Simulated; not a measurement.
# PC3: what a guessed cell relaxes into

The task: take a trial cell of PC3 to zero force and stress.

Method: DFT PBE, scalar-relativistic, plane waves, PAW.

**1. The system as given**

The structure is tetragonal, space group P4/mmm (No. 123). Conventional cell: a = 4.029 Å, b = 4.029 Å, c = 3.783 Å, α = 90.00°, β = 90.00°, γ = 90.00°. P (site symmetry 4/mmm) has 12 C at 2.76 to 2.85 Å in its first shell of neighbours. C (site symmetry mmm) is surrounded by 4 P at 2.76 Å and 8 C at 2.76 to 2.85 Å. C (site symmetry 4/mmm) is surrounded by 8 C at 2.76 Å and 4 P at 2.85 Å.

Coordinates:

```
P C
1.0
     4.02927    0.00000    0.00000
     0.00000    4.02927    0.00000
     0.00000    0.00000    3.78350
P C
1 3
Cartesian
  2.0146 2.0146 1.8917
  0.0000 2.0146 0.0000
  2.0146 0.0000 0.0000
  0.0000 0.0000 1.8917
```

A structure generator made this guess: species swapped into a database cell of Fe3Pt (P4/mmm, No. 123), with C on the Fe sites and P on the Pt sites. Lengths come from tabulated atomic sizes and are only a guess.

**2. The guess as it stands, on a coarse mesh**

Contents of input.yaml:

```yaml
crystal:
  lattice:
    - [4.02926903, 0.0, 0.0]
    - [0.0, 4.02926903, 0.0]
    - [0.0, 0.0, 3.78349542]
  atoms:
    - { symbol: P, position: [0.5, 0.5, 0.5] }
    - { symbol: C, position: [0.0, 0.5, 0.0] }
    - { symbol: C, position: [0.5, 0.0, 0.0] }
    - { symbol: C, position: [0.0, 0.0, 0.5] }
basis:
  ecutwfc: 420
kpoints:
  mp_grid: { grid: [4, 4, 4] }
hamiltonian:
  xc: pbe
scf:
  occupations: { method: gaussian, width: 0.1 }
  lower_state_search: "off"
output:
  forces: true
  stress: true
  eigenvalues: true
```

Started as:

```console
$ dft run input.yaml --threads 1 --pin off --max-ram 2560MiB --backend cpu --events-out ev --progress --plain --runs-dir out
```

Output (excerpt; [...] marks lines left out):

```text
[...]
SCF converged after 6 iterations
Free energy (F): -1490.940178 eV
[...]
E sigma→0 (E₀):  -1490.923923 eV
Entropy (-TS):   -0.032511 eV (-8.128 meV/atom)
Fermi energy:    4.096412 eV
[...]
--- Forces (eV/Å), atoms counted from 1 ---
  atom   1  P      0.00000000    -0.00000000     0.00000000
  atom   2  C      0.00000000     0.00000000     0.00000000
  atom   3  C      0.00000000     0.00000000     0.00000000
  atom   4  C     -0.00000000     0.00000000     0.00000000
[...]
--- Stress (GPa, compression-positive) ---
      -23.519986       0.000000       0.000000
        0.000000     -23.519986       0.000000
        0.000000       0.000000     -28.230892
  P = ⅓ Tr σ = -25.0903 GPa (-250.903 kbar)
--- Band table (eV; the first three rows and the last of 18) ---
  k-point 0: bands = ["-8.8943", "-3.4591", "-3.3386", "-2.5964", "0.2668", "0.2668", "0.8014", "4.7028", "4.7028", "4.9684", "5.4056", "5.6620", "5.6620"]
[...]
```

It took 2.7 s on 1 thread of Intel Xeon at 2.50GHz (Skylake/Cascade Lake), shared host; peak memory 0.3 GiB.

The probe gives pressure -25.1 GPa, largest force 0.00 eV/Å, gap on this mesh none (metal). A cheap, loose relaxation comes first.

**3. Spin check on a coarse mesh**

Edit input.yaml of step 2 so:

```diff
@@ -7,5 +7,5 @@
     - { symbol: P, position: [0.5, 0.5, 0.5] }
-    - { symbol: C, position: [0.0, 0.5, 0.0] }
-    - { symbol: C, position: [0.5, 0.0, 0.0] }
-    - { symbol: C, position: [0.0, 0.0, 0.5] }
+    - { symbol: C, position: [0.0, 0.5, 0.0], spin: 1.0 }
+    - { symbol: C, position: [0.5, 0.0, 0.0], spin: 1.0 }
+    - { symbol: C, position: [0.0, 0.0, 0.5], spin: 1.0 }
 basis:
@@ -23 +23,4 @@
   eigenvalues: true
+  populations: true
+magnetization:
+  spin_polarized: true
```

Started as:

```console
$ dft run input.yaml --threads 1 --pin off --max-ram 2560MiB --backend cpu --events-out ev --progress --plain --runs-dir out
```

Output (excerpt; [...] marks lines left out):

```text
[...]
SCF converged after 26 iterations
Magnetization: 0.6485 μB (8.8243 up, 8.1757 down)
Absolute magnetization: 0.6813 μB (∫|ρ↑−ρ↓|, with the PAW one-centre terms)
Spin contamination: 0.0119 ħ² per cell (⟨S²⟩ above its minimum at these occupations)
[...]
--- Band table (eV; the first three rows and the last of 36) ---
  k-point 0 ↑: bands = ["-8.9825", "-3.6597", "-3.3703", "-2.7197", "0.1807", "0.1807", "0.7035", "4.5832", "4.5832", "4.7426", "5.4272", "5.5330", "5.5330", "8.0692"]
[...]
--- Löwdin populations: 4 sites ---
  site symbol       q [e]    m [muB]
     0      P      4.4445     0.0106
     1      C      4.1732     0.3022
     2      C      4.1732     0.3022
     3      C      4.1325     0.0256
  spilling = 0.004507 (of n_electrons = 17.000000)
```

Run time: 12 s. Hardware: 1 thread of Intel Xeon at 2.50GHz (Skylake/Cascade Lake), shared host; peak memory 0.32 GiB.

Site by site:

| atom | moment in the atom's sphere (μB) | Löwdin electrons |
| --- | --- | --- |
| P1 | 0.02 | 4.44 |
| C2 | 0.26 | 4.17 |
| C3 | 0.26 | 4.17 |
| C4 | 0.03 | 4.13 |

The same cell is solved with trial moments on C. The largest site moment that stays is 0.26 μB and the cell's total 0.65 μB. 

(Continued in part 2 of 4.)
